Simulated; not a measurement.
**V(CH2)Cl3 (CH2Cl3V): trial inputs and their diagnosis**

2 inputs were typed for V(CH2)Cl3 (CH2Cl3V). Each is run as it stands; the log then has to tell whether the result can be used.

Program: an electronic-structure code, Gaussian basis. Level of theory: the settings change from run to run. These are calculated values, not measurements.

**1. The geometry**

The structure was relaxed beforehand with PBE0-D4/def2-SVP.

7 atoms, charge 0, spin multiplicity 1.

Atoms are counted from 1 here; the program's logs count them from 0.

Bond lengths: V1–C2 1.742 Å, V1–Cl5 2.124 Å, V1–Cl6 2.124 Å, V1–Cl7 2.158 Å, C2–H3 1.099 Å, C2–H4 1.099 Å. Angles: C2–V1–Cl5 106.4°, C2–V1–Cl6 106.4°, C2–V1–Cl7 104.1°, Cl5–V1–Cl6 118.1°, Cl5–V1–Cl7 110.4°, Cl6–V1–Cl7 110.3°, V1–C2–H3 120.5°, V1–C2–H4 120.5°, H3–C2–H4 118.7°.

**2. Attempt 1**

Contents of in.yaml:

```yaml
crystal:
  periodic: [false, false, false]
  atoms:
    - {symbol: V, position_ang: [0.053736, 0.098085, -1.244810]}
    - {symbol: C, position_ang: [0.043507, 0.064979, 2.046915]}
    - {symbol: H, position_ang: [-1.559466, 0.858093, 3.103227]}
    - {symbol: H, position_ang: [1.547287, -0.909681, 3.097041]}
    - {symbol: Cl, position_ang: [3.900782, -0.110895, -2.370152]}
    - {symbol: Cl, position_ang: [-2.070574, 3.318919, -2.352910]}
    - {symbol: Cl, position_ang: [-1.915271, -3.319481, -2.279330]}
basis:
  gaussian: {orbitals: pcseg-2}
magnetization: {spin_polarized: true, initial_magnetization: 2}
hamiltonian: {xc: {name: BLYP}}
scf: {omitted_lower_state_checks: [starts]}
```

On the command line:

```sh
> dft run in.yaml --threads 4 --pin off --events-out ev --progress --plain --max-ram 3916MiB
```

What it wrote:

```text
Functional definition: BLYP
  name "BLYP"
  cite "Becke, Phys. Rev. A 38, 3098 (1988) doi:10.1103/PhysRevA.38.3098"
  cite "Lee, Yang & Parr, Phys. Rev. B 37, 785 (1988) doi:10.1103/PhysRevB.37.785"
  parameter beta = 0.0042
  parameter a = 0.04918
  parameter b = 0.132
  parameter c = 0.2533
  parameter d = 0.349
  exchange = b88_x(beta = beta)
  correlation = lyp_c(a = a, b = b, c = c, d = d)
these checks for a lower state are left out or cut short: starts
1521 factors; their error is unknown
mean field evaluation 1: about -64294.0318 eV, gradient 3.8e1 eV
mean field evaluation 2: about -63096.3609 eV, gradient 3.8e2 eV
mean field evaluation 4: about -63216.9845 eV, gradient 3.5e2 eV
mean field evaluation 8: about -64313.2192 eV, gradient 1.0e1 eV
mean field evaluation 16: about -64313.9171 eV, gradient 3.1e-1 eV
mean field evaluation 32: about -64313.9550 eV, gradient 3.3e-2 eV
mean field -64313.95805207 eV, -2363.4943648469 hartree, gradient 3.0e-6 eV, S^2 4.165388; 0 other end points of the search recorded, 0 dependent functions left out
reference -64313.95863291 eV, -2363.4943861924 hartree; 42, 40 occupied and 174, 176 virtual orbitals, 1521 factors
Total energy: -64313.95863291 eV, -2363.4943861924 hartree
Checks for a lower state left out: starts
```

It took 64 s on 4 threads of Arm Neoverse V2, shared host.

**Diagnosis.** The run converged, but a converged run isn't a right one. The coordinates are in bohr but typed as ångström. The shortest distance is 2.08 Å (C2–H4), against 1.10 Å in the relaxed molecule. It also asks for charge 0 and multiplicity 3, another species or state than the molecule above. Its energy is no property of the relaxed molecule. Fix: take the coordinates from the file in ångström, and set charge and spin to those of the species named.

**3. Attempt 2**

Contents of in.yaml:

```yaml
crystal:
  periodic: [false, false, false]
  atoms:
    - {symbol: V, position_ang: [0.028436, 0.051904, -0.658725]}
    - {symbol: C, position_ang: [0.023023, 0.034385, 1.083181]}
    - {symbol: H, position_ang: [-0.825234, 0.454083, 1.642156]}
    - {symbol: H, position_ang: [0.818789, -0.481382, 1.638883]}
    - {symbol: Cl, position_ang: [2.064204, -0.058683, -1.254230]}
    - {symbol: Cl, position_ang: [-0.713518, -1.756593, -1.206169]}
    - {symbol: Cl, position_ang: [-1.013518, -1.756593, -1.206169]}
basis:
  gaussian: {orbitals: def2-mTZVP}
hamiltonian: {xc: {name: r2SCAN0}}
output: {forces: true}
```

Same command.

What it wrote, cut to the lines that bear on the results:

```text
Functional definition: r2SCAN0
  name "r2SCAN0"
  cite "Bursch, Neugebauer, Ehlert & Grimme, J. Chem. Phys. 156, 134105 (2022) doi:10.1063/5.0086040"
  cite "Furness, Kaplan, Ning, Perdew & Sun, J. Phys. Chem. Lett. 11, 8208 (2020) doi:10.1021/acs.jpclett.0c02405"
  cite "Furness, Kaplan, Ning, Perdew & Sun, J. Phys. Chem. Lett. 11, 9248 (2020) doi:10.1021/acs.jpclett.0c03077"
  parent r2scan
[...]
1169 factors; integrals over basis functions are off by at most 1.0e-3 eV
[...]
a density is far from that of the atoms, so the factors are made again for it
1248 factors; integrals over basis functions are off by at most 3.8e-4 eV
mean field -61342.37240024 eV, -2254.2906063555 hartree, gradient 4.2e-5 eV, S^2 0.000000; 0 other end points of the search recorded, 0 dependent functions left out
[...]
reference -61342.37241393 eV, -2254.2906068586 hartree; 41, 41 occupied and 83, 83 virtual orbitals, 1248 factors
Total energy: -61342.37241393 eV, -2254.2906068586 hartree
Atom 0 at     0.028436     0.051904    -0.658725 Å, force    -1.080673    -2.336738    -3.460403 eV/Å
Atom 1 at     0.023023     0.034385     1.083181 Å, force    -0.915291     0.179178     2.831412 eV/Å
Atom 2 at    -0.825234     0.454083     1.642156 Å, force    -0.200524    -1.070198     0.317743 eV/Å
Atom 3 at     0.818789    -0.481382     1.638883 Å, force    -0.125411     0.825843     0.073627 eV/Å
Atom 4 at     2.064204    -0.058683    -1.254230 Å, force     1.386504    -0.463848    -0.680028 eV/Å
Atom 5 at    -0.713518    -1.756593    -1.206169 Å, force 19642.522439     1.740750    -3.709070 eV/Å
Atom 6 at    -1.013518    -1.756593    -1.206169 Å, force -19641.587044     1.125013     4.626719 eV/Å
Dipole moment:    -0.989820    -0.680592    -0.500479 e Å
```

It took 15 s on 4 threads of Arm Neoverse V2, shared host.

**Diagnosis.** It ended without an error, which proves nothing about the input. One atom was put on top of another. The shortest distance is 0.30 Å (Cl6–Cl7), against 1.10 Å in the relaxed molecule. Its energy is no property of the relaxed molecule. To mend it, restore the atom's position.

**4. How the tries ended**

```csv
attempt,level,ended,cause,time
1,BLYP/pcseg-2,converged,the coordinates are in bohr but typed as ångström,64 s
2,r2SCAN0/def2-mTZVP,converged,one atom was put on top of another,15 s
```

**Reading.** 2 converged. The dangerous case is the input that converges on a wrong geometry, charge, spin, basis or grid: often only a look at the input shows it.
